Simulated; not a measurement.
**C4H9AlClN: single points with varied inputs**

How do the results and run time of C4H9AlClN respond when the settings are drawn wide?

Program: an electronic-structure code, Gaussian basis. Level of theory: the settings change from run to run. These are calculated values, not measurements.

## 1. The relaxed structure

An earlier PBE0-D4 in a triple-zeta def2 set relaxation fixed the geometry.

SMILES `CC#[N+][Al-]([CH3])([CH3])[Cl]`, 16 atoms, charge 0, spin multiplicity 1.

Atoms are counted from 1 here; the program's logs count them from 0.

Bond lengths: C1–C2 1.441 Å, C1–H8 1.091 Å, C1–H9 1.091 Å, C1–H10 1.091 Å, C2–N3 1.143 Å, N3–Al4 2.034 Å, Al4–C5 1.959 Å, Al4–C6 1.959 Å, Al4–Cl7 2.158 Å, C5–H11 1.095 Å, C5–H12 1.095 Å, C5–H13 1.094 Å, C6–H14 1.095 Å, C6–H15 1.095 Å, C6–H16 1.094 Å. Angles: C2–C1–H8 109.8°, C2–C1–H9 109.4°, C2–C1–H10 109.6°, H8–C1–H9 109.4°, H8–C1–H10 109.4°, H9–C1–H10 109.3°, C1–C2–N3 179.5°, C2–N3–Al4 175.7°, N3–Al4–C5 101.6°, N3–Al4–C6 101.6°, N3–Al4–Cl7 96.9°, C5–Al4–C6 121.8°, C5–Al4–Cl7 114.5°, C6–Al4–Cl7 114.5°, Al4–C5–H11 112.1°, Al4–C5–H12 110.7°, Al4–C5–H13 112.1°, H11–C5–H12 106.9° and more.

## 2. SPW92/aug-cc-pVTZ

Contents of in.yaml:

```yaml
crystal:
  periodic: [false, false, false]
  atoms:
    - {symbol: C, position_ang: [2.264025, -0.152993, 2.465913]}
    - {symbol: C, position_ang: [1.328672, -0.000804, 1.379898]}
    - {symbol: N, position_ang: [0.591548, 0.128381, 0.516251]}
    - {symbol: Al, position_ang: [-0.649451, 0.489890, -1.054126]}
    - {symbol: C, position_ang: [-0.224320, -1.006341, -2.244414]}
    - {symbol: C, position_ang: [-2.385242, 0.637373, -0.158877]}
    - {symbol: Cl, position_ang: [0.217877, 2.375818, -1.642447]}
    - {symbol: H, position_ang: [2.291185, -1.195598, 2.786372]}
    - {symbol: H, position_ang: [3.258545, 0.149490, 2.133643]}
    - {symbol: H, position_ang: [1.957379, 0.475426, 3.303645]}
    - {symbol: H, position_ang: [-0.475793, -1.973609, -1.796227]}
    - {symbol: H, position_ang: [-0.789964, -0.931260, -3.178885]}
    - {symbol: H, position_ang: [0.835456, -1.027854, -2.515661]}
    - {symbol: H, position_ang: [-3.173342, 0.881814, -0.878582]}
    - {symbol: H, position_ang: [-2.677754, -0.298827, 0.328671]}
    - {symbol: H, position_ang: [-2.391719, 1.426395, 0.599128]}
basis:
  gaussian: {orbitals: aug-cc-pVTZ}
hamiltonian: {xc: {name: SPW92}}
```

Launch:

```console
> dft run in.yaml --threads 4 --pin off --events-out ev --progress --plain --max-ram 11315MiB
```

Log:

```text
Functional definition: SPW92
  name "SPW92"
  cite "Dirac, Proc. Camb. Phil. Soc. 26, 376 (1930) doi:10.1017/S0305004100016108"
  cite "Slater, Phys. Rev. 81, 385 (1951) doi:10.1103/PhysRev.81.385"
  cite "Perdew & Wang, Phys. Rev. B 45, 13244 (1992) doi:10.1103/PhysRevB.45.13244"
  exchange = slater_x
  correlation = pw_c
2265 factors; their error is unknown
mean field evaluation 1: about -24756.1112 eV, gradient 1.2e2 eV
mean field evaluation 2: about -24661.6927 eV, gradient 1.9e2 eV
mean field evaluation 4: about -24785.6935 eV, gradient 3.4e1 eV
mean field evaluation 8: about -24788.1621 eV, gradient 3.5e-1 eV
mean field evaluation 16: about -24788.0942 eV, gradient 1.3e-3 eV
mean field -24788.09416533 eV, -910.9456586023 hartree, gradient 4.9e-5 eV, S^2 0.000000; 0 other end points of the search recorded, 0 dependent functions left out
reference -24788.09424751 eV, -910.9456616223 hartree; 35, 35 occupied and 502, 502 virtual orbitals, 2265 factors
Total energy: -24788.09424751 eV, -910.9456616223 hartree
```

It took 7.5 s on 4 threads of Arm Neoverse V1, shared host; peak memory 1.5 GiB.

## 3. B3LYP/def2-TZVPP

This run has density fitting with def2-universal-jkfit, a grid of angular degree 23.

Edit in.yaml of step 2 so:

```diff
@@ -20,3 +20,4 @@
 basis:
-  gaussian: {orbitals: aug-cc-pVTZ}
-hamiltonian: {xc: {name: SPW92}}
+  gaussian: {orbitals: def2-TZVPP, fitting: {mean_field: def2-universal-jkfit}, final_grid: {core_spheres: 8, valence_spheres: 7, degree: 23}}
+hamiltonian: {xc: {name: B3LYP}}
+output: {forces: true}
```

Same command.

Log, shortened:

```text
Functional definition: B3LYP
  name "B3LYP"
  cite "Stephens, Devlin, Chabalowski & Frisch, J. Phys. Chem. 98, 11623 (1994) doi:10.1021/j100096a001"
  cite "Becke, Phys. Rev. A 38, 3098 (1988) doi:10.1103/PhysRevA.38.3098"
  cite "Lee, Yang & Parr, Phys. Rev. B 37, 785 (1988) doi:10.1103/PhysRevB.37.785"
  cite "Vosko, Wilk & Nusair, Can. J. Phys. 58, 1200 (1980) doi:10.1139/p80-159"
[...]
795 factors; integrals over basis functions are off by at most 1.4e0 eV
[...]
mean field -24911.48958225 eV, -915.4803565334 hartree, gradient 3.0e-5 eV, S^2 0.000000; 0 other end points of the search recorded, 0 dependent functions left out
[...]
reference -24911.48991187 eV, -915.4803686469 hartree; 35, 35 occupied and 330, 330 virtual orbitals, 795 factors
Total energy: -24911.48991187 eV, -915.4803686469 hartree
[...]
Atom 6 at     0.217877     2.375818    -1.642447 Å, force     0.067177     0.185113    -0.076579 eV/Å
Atom 7 at     2.291185    -1.195598     2.786372 Å, force     0.016009     0.055147     0.002711 eV/Å
Atom 8 at     3.258545     0.149490     2.133643 Å, force    -0.036993    -0.020083     0.041690 eV/Å
Atom 9 at     1.957379     0.475426     3.303645 Å, force     0.036360    -0.039165    -0.024714 eV/Å
Atom 10 at    -0.475793    -1.973609    -1.796227 Å, force     0.015901     0.026170    -0.036435 eV/Å
Atom 11 at    -0.789964    -0.931260    -3.178885 Å, force     0.031172    -0.022481     0.027088 eV/Å
Atom 12 at     0.835456    -1.027854    -2.515661 Å, force    -0.046507    -0.020706     0.001378 eV/Å
Atom 13 at    -3.173342     0.881814    -0.878582 Å, force     0.013731    -0.009033     0.044050 eV/Å
Atom 14 at    -2.677754    -0.298827     0.328671 Å, force    -0.009044     0.045292    -0.012442 eV/Å
Atom 15 at    -2.391719     1.426395     0.599128 Å, force    -0.020700    -0.040078    -0.023573 eV/Å
Dipole moment:     0.897158    -0.642669     1.434182 e Å
```

It took 4.8 s on 4 threads of Arm Neoverse V1, shared host; peak memory 0.74 GiB.

Largest force 0.211 eV/Å, dipole 8.69 D.

## 4. wB97/6-31++G**

Edit in.yaml of step 3 so:

```diff
@@ -20,4 +20,4 @@
 basis:
-  gaussian: {orbitals: def2-TZVPP, fitting: {mean_field: def2-universal-jkfit}, final_grid: {core_spheres: 8, valence_spheres: 7, degree: 23}}
-hamiltonian: {xc: {name: B3LYP}}
+  gaussian: {orbitals: "6-31++G**"}
+hamiltonian: {xc: {name: wB97}}
 output: {forces: true}
```

The command is unchanged.

Log, shortened:

```text
Functional definition: wB97
  name "wB97"
  cite "Chai & Head-Gordon, J. Chem. Phys. 128, 084106 (2008) doi:10.1063/1.2834918"
  cite "Becke, J. Chem. Phys. 107, 8554 (1997) doi:10.1063/1.475007"
[...]
  # The coefficients of nought are those of the uniform gas.
[...]
      + integral(e_c_pw_opposite_spin*poly(b97_u_opposite, 1, cos1, cos2, cos3, cos4))
1997 factors; their error is unknown
705 factors; integrals over basis functions are off by at most 2.7e-5 eV
[...]
mean field -24905.45803245 eV, -915.2587011667 hartree, gradient 3.0e-5 eV, S^2 0.000000; 0 other end points of the search recorded, 0 dependent functions left out
[...]
reference -24905.45800557 eV, -915.2587001791 hartree; 35, 35 occupied and 160, 160 virtual orbitals, 1997 factors
Total energy: -24905.45800557 eV, -915.2587001791 hartree
[...]
Atom 6 at     0.217877     2.375818    -1.642447 Å, force     0.052306     0.117731    -0.039026 eV/Å
Atom 7 at     2.291185    -1.195598     2.786372 Å, force    -0.000990    -0.083970     0.021662 eV/Å
Atom 8 at     3.258545     0.149490     2.133643 Å, force     0.072674     0.025794    -0.030782 eV/Å
Atom 9 at     1.957379     0.475426     3.303645 Å, force    -0.028358     0.050905     0.060374 eV/Å
Atom 10 at    -0.475793    -1.973609    -1.796227 Å, force    -0.028871    -0.120147     0.047394 eV/Å
Atom 11 at    -0.789964    -0.931260    -3.178885 Å, force    -0.054071    -0.010569    -0.120303 eV/Å
Atom 12 at     0.835456    -1.027854    -2.515661 Å, force     0.134028    -0.015052    -0.047856 eV/Å
Atom 13 at    -3.173342     0.881814    -0.878582 Å, force    -0.109698     0.031926    -0.066461 eV/Å
Atom 14 at    -2.677754    -0.298827     0.328671 Å, force    -0.042403    -0.109744     0.060209 eV/Å
Atom 15 at    -2.391719     1.426395     0.599128 Å, force    -0.018383     0.101110     0.099350 eV/Å
Dipole moment:     0.880188    -0.725899     1.482174 e Å
```

It took 10 s on 4 threads of Arm Neoverse V1, shared host; peak memory 0.56 GiB.

Largest force 0.901 eV/Å, dipole 8.98 D.

## 5. PBE0-DH/def2-TZVPP

Options: unrestricted orbitals, high accuracy.

Edit in.yaml of step 4 so:

```diff
@@ -20,4 +20,6 @@
 basis:
-  gaussian: {orbitals: "6-31++G**"}
-hamiltonian: {xc: {name: wB97}}
+  gaussian: {orbitals: def2-TZVPP}
+magnetization: {spin_polarized: true, initial_magnetization: 0}
+hamiltonian: {xc: {name: PBE0-DH}}
+accuracy: high
 output: {forces: true}
```

Launched as before.

Log, shortened:

```text
Functional definition: PBE0-DH
  name "PBE0-DH"
  cite "Brémond & Adamo, J. Chem. Phys. 135, 024106 (2011) doi:10.1063/1.3604569"
  cite "Perdew, Burke & Ernzerhof, Phys. Rev. Lett. 77, 3865 (1996) doi:10.1103/PhysRevLett.77.3865"
[...]
6419 factors; integrals over basis functions are off by at most 1.4e-7 eV
[...]
mean field -24890.15955151 eV, -914.6964923618 hartree, gradient 1.8e-8 eV, S^2 0.000000; 0 other end points of the search recorded, 0 dependent functions left out
15 core orbitals not correlated: weight in the atoms' cores, before any rotation towards them, 1.000 or more for the frozen orbitals, at most 0.000 for the correlated occupied ones
reference -24890.15955419 eV, -914.6964924605 hartree; 20, 20 occupied and 330, 330 virtual orbitals, 6419 factors
second order -38.37292134 eV of doubles, -0.00000000 eV of singles
[...]
Atom 6 at     0.217877     2.375818    -1.642447 Å, force    -0.034014    -0.065014     0.015607 eV/Å
Atom 7 at     2.291185    -1.195598     2.786372 Å, force    -0.012091     0.154842    -0.056972 eV/Å
Atom 8 at     3.258545     0.149490     2.133643 Å, force    -0.155940    -0.043009     0.039675 eV/Å
Atom 9 at     1.957379     0.475426     3.303645 Å, force     0.036339    -0.092126    -0.133777 eV/Å
Atom 10 at    -0.475793    -1.973609    -1.796227 Å, force     0.033955     0.117297    -0.062951 eV/Å
Atom 11 at    -0.789964    -0.931260    -3.178885 Å, force     0.073605    -0.017720     0.112117 eV/Å
Atom 12 at     0.835456    -1.027854    -2.515661 Å, force    -0.133100    -0.002905     0.031020 eV/Å
Atom 13 at    -3.173342     0.881814    -0.878582 Å, force     0.090648    -0.030534     0.095812 eV/Å
Atom 14 at    -2.677754    -0.298827     0.328671 Å, force     0.029395     0.120894    -0.058628 eV/Å
Atom 15 at    -2.391719     1.426395     0.599128 Å, force    -0.004676    -0.100287    -0.092945 eV/Å
Dipole moment:     0.902436    -0.656743     1.450755 e Å
```

Run time: 5.4 min. Hardware: 4 threads of Arm Neoverse V1, shared host; peak memory 5.4 GiB.

Largest force 0.260 eV/Å, dipole 8.79 D, ⟨S²⟩ 0.000.

## 6. wB97X/6-31G*

Set apart from the defaults: the search for lower states set to off.

Edit in.yaml of step 5 so:

```diff
@@ -20,6 +20,4 @@
 basis:
-  gaussian: {orbitals: def2-TZVPP}
-magnetization: {spin_polarized: true, initial_magnetization: 0}
-hamiltonian: {xc: {name: PBE0-DH}}
-accuracy: high
-output: {forces: true}
+  gaussian: {orbitals: "6-31G*"}
+hamiltonian: {xc: {name: wB97X}}
+scf: {lower_state_search: off}
```

Same command.

Log, shortened:

```text
Functional definition: wB97X
  name "wB97X"
  cite "Chai & Head-Gordon, J. Chem. Phys. 128, 084106 (2008) doi:10.1063/1.2834918"
  cite "Becke, J. Chem. Phys. 107, 8554 (1997) doi:10.1063/1.475007"
[...]
  # The coefficients of nought are those of the uniform gas.
[...]
      + exact_x_lr(omega)
[...]
      + integral(e_c_pw_opposite_spin*poly(b97_u_opposite, 1, cos1, cos2, cos3, cos4))
[...]
1325 factors; integrals over basis functions are off by at most 6.7e-4 eV
359 factors; integrals over basis functions are off by at most 3.8e-6 eV
[...]
mean field -24904.55908442 eV, -915.2256654360 hartree, gradient 6.2e-6 eV, S^2 0.000000; 0 other end points of the search recorded, 0 dependent functions left out
reference -24904.55904763 eV, -915.2256640841 hartree; 35, 35 occupied and 96, 96 virtual orbitals, 1325 factors
Total energy: -24904.55904763 eV, -915.2256640841 hartree
Checks for a lower state left out: stability, starts, cluster_reference, orbital_swaps, neighbouring_geometries, increment
```

Run time: 2.9 s. Hardware: 4 threads of Arm Neoverse V1, shared host; peak memory 0.36 GiB.

## 7. r2SCAN50/6-31++G**

This run has D3(BJ) with three-body dispersion, the search for lower states set to off.

Edit in.yaml of step 6 so:

```diff
@@ -20,4 +20,4 @@
 basis:
-  gaussian: {orbitals: "6-31G*"}
-hamiltonian: {xc: {name: wB97X}}
+  gaussian: {orbitals: "6-31++G**"}
+hamiltonian: {xc: {name: r2SCAN50}, dispersion: d3bjatm}
 scf: {lower_state_search: off}
```

Launched as before.

Log, shortened:

```text
Functional definition: r2SCAN50
  name "r2SCAN50"
  cite "Bursch, Neugebauer, Ehlert & Grimme, J. Chem. Phys. 156, 134105 (2022) doi:10.1063/5.0086040"
  cite "Furness, Kaplan, Ning, Perdew & Sun, J. Phys. Chem. Lett. 11, 8208 (2020) doi:10.1021/acs.jpclett.0c02405"
  cite "Furness, Kaplan, Ning, Perdew & Sun, J. Phys. Chem. Lett. 11, 9248 (2020) doi:10.1021/acs.jpclett.0c03077"
  parent r2scan
[...]
2182 factors; their error is unknown
[...]
mean field -24900.31431847 eV, -915.0696731645 hartree, gradient 8.6e-6 eV, S^2 0.000000; 0 other end points of the search recorded, 0 dependent functions left out
reference -24900.31434393 eV, -915.0696741001 hartree; 35, 35 occupied and 160, 160 virtual orbitals, 2182 factors
Total energy: -24900.45850836 eV, -915.0749720452 hartree
Checks for a lower state left out: stability, starts, cluster_reference, orbital_swaps, neighbouring_geometries, increment
```

Wall time 3.9 s (4 threads of Arm Neoverse V1, shared host); peak memory 0.57 GiB.

[end of part 1 of 2]
